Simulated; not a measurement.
**ZnCu: random packings**

This session takes ZnCu and sets out to throw the atoms together at random, relax, and see how far above the crystal the cells end.

Program: an electronic-structure code. Level of theory: DFT PBE, scalar-relativistic, plane waves, PAW. These are calculated values, not measurements.

2 further runs of the same task are left out: 2 set aside as unsound or not needed.

### Step 1. Starting point

It takes space group Pm-3m (No. 221, cubic). Conventional cell: a = 2.963 Å, b = 2.963 Å, c = 2.963 Å, α = 90.00°, β = 90.00°, γ = 90.00°. Zn (site symmetry m-3m) is surrounded by 8 Cu at 2.57 Å. Cu (site symmetry m-3m) is surrounded by 8 Zn at 2.57 Å.

Coordinates:

```cif
data_structure
_symmetry_space_group_name_H-M 'Pm-3m'
_symmetry_Int_Tables_number 221
_cell_length_a 2.9632
_cell_length_b 2.9632
_cell_length_c 2.9632
_cell_angle_alpha 90.000
_cell_angle_beta 90.000
_cell_angle_gamma 90.000
_cell_volume 26.02
loop_
_atom_site_label
_atom_site_type_symbol
_atom_site_symmetry_multiplicity
_atom_site_Wyckoff_symbol
_atom_site_fract_x
_atom_site_fract_y
_atom_site_fract_z
_atom_site_occupancy
Zn1 Zn 1 b 0.50000 0.50000 0.50000 1
Cu1 Cu 1 a 0.00000 0.00000 0.00000 1
```

It is the result of an earlier relaxation at this level (volume 13.01 Å³/atom; gap on the mesh: none (metal)).

Reference energy of this cell: -9944.3885 eV (2 atoms, 14×14×14 mesh, zero smearing).

### Step 2. Next cell: atoms packed at random at 1.08 times the crystal's volume

7 Zn, 7 Cu were thrown into a skewed cell at random, at 1.08 times a reference volume of the solid, and pushed apart as soft spheres.

The cell holds 7 Zn, 7 Cu: a = 5.995 Å, b = 5.973 Å, c = 5.508 Å, α = 93.45°, β = 90.99°, γ = 92.12°.

### Step 3. Relaxing on a coarse mesh

A cheap relaxation: coarse mesh, no symmetry, loose thresholds.

The input, input.yaml:

```yaml
crystal:
  lattice:
    - [5.99372, -0.111405, -0.051348]
    - [-0.111405, 5.96964, -0.173062]
    - [-0.051348, -0.173062, 5.50476]
  atoms:
    - { symbol: Zn, position: [0.8831641766, 0.5352436508, 0.4549484906] }
    - { symbol: Zn, position: [0.9742569358, 0.9317544875, 0.5581229856] }
    - { symbol: Zn, position: [0.5527431936, 0.6116753481, 0.129794238] }
    - { symbol: Zn, position: [0.1649867973, 0.2495224939, 0.7815089907] }
    - { symbol: Zn, position: [0.2628687433, 0.8759853688, 0.8489882664] }
    - { symbol: Zn, position: [0.1032837257, 0.2160257449, 0.3042099093] }
    - { symbol: Zn, position: [0.662943701, 0.1632630418, 0.4886826796] }
    - { symbol: Cu, position: [0.8195066594, 0.9424889591, 0.1298578916] }
    - { symbol: Cu, position: [0.134257803, 0.5745819342, 0.1011433736] }
    - { symbol: Cu, position: [0.4694297103, 0.1933289686, 0.0869882675] }
    - { symbol: Cu, position: [0.6404730168, 0.7718596799, 0.7296534892] }
    - { symbol: Cu, position: [0.7910316231, 0.38806459, 0.8605059641] }
    - { symbol: Cu, position: [0.3464588438, 0.8882783562, 0.3842378979] }
    - { symbol: Cu, position: [0.3887781217, 0.4734313684, 0.5052846747] }
  symmetry: { detect: false }
basis:
  ecutwfc: 420
kpoints:
  mp_grid: { grid: [2, 2, 3], shift: [0.5, 0.5, 0.0] }
hamiltonian:
  xc: pbe
scf:
  occupations: { method: gaussian, width: 0.1 }
  lower_state_search: "off"
output:
  forces: true
  stress: true
  eigenvalues: true
relax:
  adjacent_minimum: "off"
  f_tol: 0.04
  max_steps: 70
  cell: { stress_tol: 0.3 }
```

The run is started by

```
$ dft run input.yaml --threads 2 --pin off --max-ram 4096MiB --backend cpu --events-out ev --progress --plain --runs-dir out
```

Log, cut to the lines that bear on the results:

```text
Warning: RAYON_NUM_THREADS=2 ignored (pool sized by the plan → 2); use --threads N
[...]
Pseudopotentials: kind: paw
Pseudopotential: Zn, paw, valence charge 12, recommended cutoff 420 eV (normal), Zn.paw
Pseudopotential: Cu, paw, valence charge 19, recommended cutoff 420 eV (normal), Cu.paw
Functional definition: PBE
[...]
Crystal: 14 atoms, lattice volume = 196.697 Å³
Basis set: ecut = 420 eV, 3831 PW (Γ), exchange–correlation on 90×80×80 points (8 copies of the dense FFT grid, shifted against one another)
Bands: 131, of which v1, the nominal top of the filled ones, is band 109 counted from 1 (108 counted from 0)
Symmetry: 1 space group operations
k-points: 6 of 12 (time reversal used)
[...]
SCF iter   1: F=—  HF=-69606.754585 eV  |F-HF|=—  |Δ(HF+E_count)|=         —  Δρ=3.29e-3  dr2=5.56e-2  ethr=1.77e-3  ⟨swp⟩=5.5  Hψ=2821  notcnv=0  defer=13
[...]
relax step   1: F+E_penalty+E_count = -69606.74320422 eV  Δ(F+E_penalty+E_count) = +0.000e0 eV  max|allowed force component| = 1.097e0 eV/Å  Δτ_max = 0.0000 Å  P = +4.205 GPa  Ω = 196.697 Å³  (8 SCF iters, dr2 threshold 1.00e-7 eV, accepted)
[...]
relax step   6: F+E_penalty+E_count = -69608.58638704 eV  Δ(F+E_penalty+E_count) = -1.446e-1 eV  max|allowed force component| = 1.556e-1 eV/Å  Δτ_max = 0.1951 Å  P = +0.313 GPa  Ω = 195.926 Å³  energy of the carried Pulay correction = +5.945e-4 eV  (8 SCF iters, dr2 threshold 1.40e-6 eV, accepted)
[...]
relax step  11: F+E_penalty+E_count = -69609.13536642 eV  Δ(F+E_penalty+E_count) = -1.284e-1 eV  max|allowed force component| = 2.134e-1 eV/Å  Δτ_max = 0.1969 Å  P = +0.030 GPa  Ω = 195.210 Å³  energy of the carried Pulay correction = +1.149e-3 eV  (8 SCF iters, dr2 threshold 1.40e-6 eV, accepted)
[...]
relax step  16: F+E_penalty+E_count = -69609.34607953 eV  Δ(F+E_penalty+E_count) = -6.210e-2 eV  max|allowed force component| = 5.359e-2 eV/Å  Δτ_max = 0.1015 Å  P = -0.269 GPa  Ω = 194.310 Å³  energy of the carried Pulay correction = +1.848e-3 eV  (8 SCF iters, dr2 threshold 1.40e-6 eV, accepted)
[...]
relax step  19: F+E_penalty+E_count = -69609.42307988 eV  Δ(F+E_penalty+E_count) = -5.188e-2 eV  max|allowed force component| = 3.009e-2 eV/Å  Δτ_max = 0.0000 Å  P = +0.423 GPa  Ω = 193.991 Å³  stress off target by 1.39e0 GPa  SCF on the basis re-selected at this cell (its energy is not [...]
relax step  20: F+E_penalty+E_count = -69609.43331932 eV  Δ(F+E_penalty+E_count) = -1.024e-2 eV  max|allowed force component| = 2.025e-2 eV/Å  Δτ_max = 0.0279 Å  P = -0.040 GPa  Ω = 195.081 Å³  energy of the carried Pulay correction = -7.931e-4 eV  (6 SCF iters, dr2 threshold 1.40e-6 eV, accepted)
[...]
SCF iter   1: F=—  HF=-69609.433259 eV  |F-HF|=—  |Δ(HF+E_count)|=         —  Δρ=2.87e-4  dr2=4.02e-6  ethr=5.95e-8  ⟨swp⟩=3.0  Hψ=5055  notcnv=0
```

### Step 4. The log goes on: atoms packed at random at 1.08 times the crystal's volume

The log, continued:

```text
preconditioner: auto → Resta (q_TF=auto, 2.777 Å⁻¹)  ε∞=11.7  [insulator: Δε(μ)=0.352 eV  Ē_g=10.292 eV  σ=0.100 eV  W_gap=0.99  n_scr=72 (ndim 8)  ℏωp=33.7 eV  f_vac=0.002  D(μ)=0.19/eV (n_scr^D=0)  ε∞_Penn≈11.7]
SCF iter   2: F=—  HF=-69609.433788 eV  |F-HF|=—  |Δ(HF+E_count)|=   5.28e-4  Δρ=1.46e-4  dr2=1.16e-6  ethr=1.85e-9  ⟨swp⟩=2.0  Hψ=1088  notcnv=0
SCF iter   3: F=—  HF=-69609.433961 eV  |F-HF|=—  |Δ(HF+E_count)|=   1.73e-4  Δρ=2.62e-5  dr2=1.76e-7  ethr=5.34e-10  ⟨swp⟩=2.0  Hψ=1013  notcnv=0
SCF iter   4: F=—  HF=-69609.433965 eV  |F-HF|=—  |Δ(HF+E_count)|=   4.50e-6  Δρ=3.93e-6  dr2=1.17e-8  ethr=8.12e-11  ⟨swp⟩=2.0  Hψ=1266  notcnv=0
iter 5 did not close the SCF: its close was put off for the readings that it lacked (scf_convergence_deferred on its scf_iter line)
SCF iter   5: F=-69609.433965 eV  HF=-69609.433965 eV  |F-HF|=1.28e-9  |Δ(HF+E_count)|=   9.32e-8  Δρ=9.32e-7  dr2=1.85e-9  ethr=5.37e-12  ⟨swp⟩=2.0  Hψ=1406  notcnv=0
SCF iter   6: F=-69609.433965 eV  HF=-69609.433965 eV  |F-HF|=1.59e-9  |Δ(HF+E_count)|=  7.28e-11  Δρ=1.03e-6  dr2=1.33e-9  ethr=1.00e-12  ⟨swp⟩=3.2  Hψ=3075  notcnv=0
SCF 21 converged in 6 iterations: F = -69609.433965 eV  dr2 = 1.33e-9
relax step  21: F+E_penalty+E_count = -69609.43396510 eV  Δ(F+E_penalty+E_count) = -6.458e-4 eV  max|allowed force component| = 2.015e-2 eV/Å  Δτ_max = 0.0000 Å  P = -0.040 GPa  Ω = 195.081 Å³  stress off target by 2.75e-1 GPa  SCF on the basis re-selected at this cell (its energy is not comparable with the rows above)  (6 SCF iters)
basis re-selected at this cell: Δ(F+E_penalty+E_count) = -6.458e-4 eV, ΔP = -0.000 GPa vs the last step (what re-selecting the basis moved, of the pressure what is left beyond the Pulay correction that the steps carried, after the strain that the cell walked since its last selection, with what the two solves' SCF thresholds leave and, on support functions, any second-order correction that the steps lacked; it is no measure of the basis error at this ecutwfc). This SCF's stress stands 2.75e-1 GPa from its target on what of the cell is left free (relax.cell.stress_tol is 3.00e-1 GPa) and its largest allowed force component is 2.01e-2 eV/Å (relax.f_tol is 4.00e-2 eV/Å): within both
SCF converged after 6 iterations
Free energy (F): -69609.433965 eV
Harris-Foulkes:  -69609.433965 eV  (|F-HF|=1.59e-9)
Internal energy: -69609.433007 eV  (E = F + TS)
E sigma→0 (E₀):  -69609.433486 eV
Entropy (-TS):   -0.000958 eV (-0.068 meV/atom)
Fermi energy:    12.842897 eV
--- Per-component energies (eV) ---
  E_band       = -2534.093750
  E_kinetic    = 3015.462903
  E_local      = -43714.730658  (includes V_loc(G=0)·N_el)
  E_nonlocal   = 7005.596833
  E_hartree    = 19123.278299
  E_xc         = -1589.958812
  E_vxc        = -1175.974851  (∫ρ·V_xc dr)
  E_paw        = -24416.711955  (= ΣΔE_a)
  E_vpaw       = -5911.010381  (= ΣTr[D̂ρ^β])
  E_aug_tail   = -0.000571  (compensation charges beyond the density's cutoff)
  E_ewald      = -29032.369047
  E_smearing   = -0.000958  (= −TS)
  E_closure    = 0.000000  (closes the sum)
  Σ components = -69609.433965   (vs F -69609.433965, Δ=0.00e0)
--- Forces (eV/Å), atoms counted from 1 ---
  atom   1  Zn     0.00295082    -0.01319807     0.00418878
  atom   2  Zn    -0.00091518     0.02014799     0.00282754
  atom   3  Zn     0.00262330     0.01069939    -0.00548981
  atom   4  Zn     0.01672556     0.00315946     0.01048697
  atom   5  Zn     0.00271602    -0.00803567    -0.01027911
  atom   6  Zn     0.00158226    -0.00971718     0.00812892
  atom   7  Zn    -0.01964495    -0.00585226     0.01059454
  atom   8  Cu     0.00767862    -0.00190252     0.00932238
  atom   9  Cu    -0.00700563     0.01099013    -0.01246778
  atom  10  Cu     0.00325159    -0.00697340    -0.01202005
  atom  11  Cu    -0.00771953    -0.00580556    -0.00253600
  atom  12  Cu    -0.00215180     0.01764733     0.01028662
  atom  13  Cu     0.00557962    -0.00592070    -0.00720111
  atom  14  Cu    -0.00567036    -0.00523964    -0.00584035
  max |Σ_I F_I| component: 1.55e-6 eV/Å
--- Stress (GPa, compression-positive) ---
       -0.031211       0.086058       0.003706
        0.086058      -0.147926      -0.178234
        0.003706      -0.178234       0.058310
  P = ⅓ Tr σ = -0.0403 GPa (-0.403 kbar)
--- Band table (eV; the first three rows and the last of 6) ---
  k-point 0: bands = ["-100.0151", "-99.9043", "-99.8903", "-99.8845", "-99.8367", "-99.8235", "-99.7916", "-57.4255", "-57.3693", "-57.3607", "-57.3375", "-57.3334", "-57.3206", "-57.2933", "-57.2669", "-57.2519", "-57.2491", "-57.2420", "-57.2136", "-57.2079", "-57.2029", "-57.2007", "-57.1953", "-57.1759", "-57.1716", "-57.1678", "-57.1670", "-57.1095", "3.5504", "4.9688", "5.0466", "5.0692", "5.1222", "5.1543", "5.1901", "5.2229", "5.2558", "5.2808", "5.3149", "5.3753", "5.4109", "5.4342", "5.4703", "5.5097", "5.5263", "5.5569", "5.5950", "5.6142", "5.6314", "5.6611", "5.6833", "5.7118", "5.7559", "5.7648", "5.7812", "5.8021", "5.8476", "5.8917", "5.9090", "5.9441", "5.9854", "6.0155", "6.0627", "6.0894", "6.3092", "6.4121", "7.3604", "8.2667", "8.5021", "8.6622", "8.8962", "8.9521", "9.0271", "9.2071", "9.2645", "9.3460", "9.3788", "9.4352", "9.5189", "9.6217", "9.6728", "9.6979", "9.7602", "9.8108", "9.8471", "9.9736", "10.0371", "10.0802", "10.1035", "10.1437", "10.1914", "10.2246", "10.2503", "10.3037", "10.3326", "10.3734", "10.4026", "10.4610", "10.5056", "10.5633", "10.6497", "10.7813", "10.9796", "11.0783", "11.4392", "11.8612", "11.9349", "12.6692", "13.0678", "13.1519", "13.4670", "14.8844", "15.0684", "15.4564", "15.6048", "16.4873", "16.7621", "17.2019", "17.5215", "17.8016", "18.0685", "18.5046", "18.5524", "18.7286", "18.9679", "20.1331", "20.3593", "20.6679", "21.3605", "21.9345", "22.5816"]
  k-point 1: bands = ["-100.0151", "-99.9043", "-99.8903", "-99.8845", "-99.8367", "-99.8235", "-99.7916", "-57.4255", "-57.3694", "-57.3607", "-57.3373", "-57.3334", "-57.3206", "-57.2933", "-57.2670", "-57.2520", "-57.2486", "-57.2423", "-57.2134", "-57.2083", "-57.2033", "-57.2001", "-57.1954", "-57.1756", "-57.1715", "-57.1680", "-57.1670", "-57.1095", "4.3549", "5.0586", "5.1073", "5.1582", "5.1689", "5.2079", "5.2315", "5.2711", "5.2906", "5.3108", "5.3626", "5.3748", "5.4248", "5.4494", "5.4752", "5.4982", "5.5410", "5.5745", "5.5987", "5.6219", "5.6298", "5.6739", "5.6897", "5.7138", "5.7484", "5.7719", "5.7869", "5.8123", "5.8314", "5.8764", "5.9178", "5.9405", "5.9497", "6.0194", "6.0425", "6.0947", "6.4174", "6.5228", "6.8693", "7.4400", "8.0770", "8.5600", "8.8013", "8.8919", "9.0787", "9.1257", "9.1744", "9.2673", "9.3121", "9.3563", "9.4203", "9.4747", "9.5408", "9.6054", "9.7087", "9.7856", "9.8190", "9.8531", "9.8996", "9.9182", "10.0398", "10.0906", "10.1205", "10.1538", "10.1719", "10.2281", "10.2825", "10.3279", "10.4117", "10.4433", "10.5030", "10.5449", "10.5811", "10.6176", "10.7788", "10.8840", "11.5034", "11.7653", "12.0839", "12.3799", "13.0211", "13.2405", "13.6113", "14.9214", "15.8699", "16.1089", "16.6211", "16.8372", "17.0304", "17.2735", "17.4588", "17.6506", "17.8982", "18.2199", "18.7622", "19.4442", "19.6116", "21.2995", "21.9662", "22.8876", "23.0043", "23.1705", "23.5454"]
  k-point 2: bands = ["-100.0151", "-99.9043", "-99.8903", "-99.8845", "-99.8367", "-99.8235", "-99.7916", "-57.4255", "-57.3692", "-57.3607", "-57.3377", "-57.3334", "-57.3206", "-57.2932", "-57.2670", "-57.2520", "-57.2486", "-57.2423", "-57.2138", "-57.2076", "-57.2036", "-57.2003", "-57.1949", "-57.1764", "-57.1715", "-57.1679", "-57.1667", "-57.1094", "4.0399", "5.0475", "5.0934", "5.1131", "5.1559", "5.2060", "5.2414", "5.2753", "5.2906", "5.3310", "5.3655", "5.3813", "5.4329", "5.4421", "5.4704", "5.4956", "5.5362", "5.5803", "5.5993", "5.6371", "5.6461", "5.6990", "5.7120", "5.7301", "5.7516", "5.7711", "5.7967", "5.8346", "5.8751", "5.9052", "5.9236", "5.9436", "5.9742", "5.9984", "6.0545", "6.1078", "6.5675", "7.0557", "7.3227", "7.6984", "8.1001", "8.2714", "8.4317", "8.7117", "8.8566", "9.0667", "9.2000", "9.2708", "9.3015", "9.3866", "9.4107", "9.5006", "9.5527", "9.6378", "9.6830", "9.7549", "9.7974", "9.8309", "9.8913", "9.9471", "9.9934", "10.0689", "10.0779", "10.1411", "10.1848", "10.2264", "10.2701", "10.3269", "10.3738", "10.4220", "10.4558", "10.4943", "10.5947", "10.6541", "10.7959", "10.9830", "11.0942", "11.2060", "11.3556", "11.6421", "13.2653", "13.8445", "14.9957", "15.1154", "15.5092", "15.6740", "16.1614", "17.3974", "17.8620", "18.1124", "18.2904", "18.5836", "18.7761", "18.8585", "19.1221", "19.9198", "20.0083", "20.4643", "20.8727", "21.0440", "21.3130", "21.6586", "22.1481"]
  k-point 5: bands = ["-100.0151", "-99.9043", "-99.8903", "-99.8845", "-99.8367", "-99.8235", "-99.7916", "-57.4255", "-57.3692", "-57.3607", "-57.3377", "-57.3334", "-57.3206", "-57.2932", "-57.2667", "-57.2520", "-57.2489", "-57.2421", "-57.2139", "-57.2075", "-57.2033", "-57.2006", "-57.1950", "-57.1768", "-57.1714", "-57.1677", "-57.1666", "-57.1094", "4.1674", "4.9980", "5.0512", "5.1317", "5.1678", "5.1972", "5.2358", "5.2663", "5.2821", "5.3381", "5.3464", "5.3916", "5.4138", "5.4292", "5.4763", "5.5042", "5.5328", "5.5582", "5.5919", "5.6276", "5.6650", "5.6825", "5.7178", "5.7320", "5.7459", "5.7878", "5.7969", "5.8524", "5.8621", "5.8951", "5.9199", "5.9323", "5.9674", "6.0230", "6.0509", "6.0951", "6.4187", "6.9632", "7.2168", "7.4824", "8.1991", "8.4834", "8.7282", "8.8069", "8.8924", "9.0078", "9.1631", "9.2482", "9.3247", "9.3814", "9.3973", "9.5021", "9.5757", "9.6446", "9.7046", "9.7319", "9.8206", "9.8608", "9.8895", "9.9077", "9.9957", "10.0214", "10.1146", "10.1354", "10.1978", "10.2411", "10.2877", "10.3433", "10.3923", "10.4384", "10.4727", "10.5293", "10.5752", "10.6954", "10.7651", "11.0357", "11.2983", "11.6894", "11.8095", "11.9149", "12.3361", "13.3710", "13.7779", "13.9506", "15.7051", "16.4419", "16.5716", "16.8481", "17.7152", "17.9373", "18.2959", "19.0658", "19.2947", "19.5753", "19.6689", "20.2982", "20.5188", "20.7117", "20.8277", "21.1466", "21.3295", "22.1234", "22.3916"]
--- Relaxed structure (19 steps of the walk, 18 accepted, 2 SCFs on fresh bases) ---
  F+E_penalty+E_count = -69609.43396510 eV   max|allowed force component| = 2.015e-2 eV/Å   (the final SCF, on the basis selected at the relaxed cell)
  cell:  # Å, volume = 195.0808 Å³
    - [6.239875930891231, 0.3618806450959843, -0.6558916038391643]
    - [0.3820991405436593, 6.419341230019495, -0.0702102890949585]
    - [-0.6261273448783458, -0.12221509171964362, 4.9533026680585674]
  atoms:
    - { symbol: Zn, position: [0.8081290674366713, 0.38508193555741443, 0.45212056971246795] }
    - { symbol: Zn, position: [0.9270057123262734, 0.963694960407033, 0.47344991807439957] }
    - { symbol: Zn, position: [0.6370373967544388, 0.7206009549713351, 0.17677741284103338] }
    - { symbol: Zn, position: [0.19552771432100027, 0.35172090478474144, 0.8107664712623217] }
    - { symbol: Zn, position: [0.26892520649664314, 0.7928011524901499, 0.8171047822426566] }
    - { symbol: Zn, position: [0.15373232090113115, 0.2446326947694084, 0.2818723910864409] }
    - { symbol: Zn, position: [0.5409148825811279, 0.11806164126112248, 0.642592320452986] }
    - { symbol: Cu, position: [0.920793287932872, 0.9960086482694043, -0.024234242831712438] }
    - { symbol: Cu, position: [0.03658406297866865, 0.6236996086717348, 0.1423908535655969] }
    - { symbol: Cu, position: [0.5332529752889756, 0.13280929348339496, 0.1395486959494472] }
    - { symbol: Cu, position: [0.6925878267234384, 0.7366494880014085, 0.6990739387561797] }
    - { symbol: Cu, position: [0.7614807259415779, 0.37678725876995445, 0.9341388580677367] }
    - { symbol: Cu, position: [0.3047989296695664, 0.8731588268736187, 0.3318511599328855] }
    - { symbol: Cu, position: [0.4134129420476141, 0.49979662388927965, 0.48647398968756117] }
```

Run time: 6.6 min. Hardware: 2 threads of Arm Neoverse V1, shared host; peak memory 0.63 GiB.

Step by step:

| step | energy from step 1 (eV/cell) | largest force component (eV/Å) | pressure (GPa) | volume (Å³) |
| --- | --- | --- | --- | --- |
| 1 | 0.0000 | 1.0971 | 4.21 | 196.70 |
| 2 | -0.4783 | 0.6443 | 2.05 | 198.90 |
| 3 | -1.1620 | 0.3963 | 0.64 | 198.21 |
| 4 | -1.4854 | 0.4517 | 0.57 | 196.27 |
| 5 | -1.6985 | 0.2487 | 0.27 | 196.24 |
| 6 | -1.8432 | 0.1556 | 0.31 | 195.93 |
| 7 | -1.9303 | 0.2510 | 0.48 | 195.65 |
| 8 | -2.0453 | 0.2079 | 0.02 | 196.07 |
| 9 | -2.1570 | 0.1596 | 0.23 | 195.29 |
| 10 | -2.2638 | 0.1691 | 0.26 | 195.22 |
| 11 | -2.3922 | 0.2134 | 0.03 | 195.21 |
| 12 | -2.4393 | 0.1129 | -0.48 | 194.43 |
| 13 | -2.4790 | 0.1198 | 0.52 | 193.77 |
| 14 | -2.4989 | 0.2244 | 0.64 | 193.59 |
| 15 | -2.5408 | 0.2315 | 0.20 | 194.34 |
| 16 | -2.6029 | 0.0536 | -0.27 | 194.31 |
| 17x | -2.5895 | 0.0977 | 0.20 | 193.21 |
| 18 | -2.6280 | 0.0301 | -0.13 | 193.99 |
| 19 | -2.6799 | 0.0301 | 0.42 | 193.99 |
| 20 | -2.6901 | 0.0202 | -0.04 | 195.08 |
| 21 | -2.6908 | 0.0201 | -0.04 | 195.08 |

Step 1 is the start. Steps 19, 21 repeat the geometry before on a plane-wave basis chosen anew for that cell, so the energy can jump there without any move; the table keeps such jumps. 1 step was tried and not accepted (marked x).

| input's cell | before | after | change |
| --- | --- | --- | --- |
| a (Å) | 5.995 | 6.285 | +4.8 % |
| b (Å) | 5.973 | 6.431 | +7.7 % |
| c (Å) | 5.508 | 4.994 | -9.3 % |
| α (°) | 93.45 | 92.45 | -1.00° |
| β (°) | 90.99 | 103.26 | +12.27° |
| γ (°) | 92.12 | 83.25 | -8.87° |
| volume (Å³/atom) | 14.05 | 13.93 | -0.8 % |

Largest move: Zn7, 1.27 Å, apart from the change of the cell.

[end of part 1 of 2]
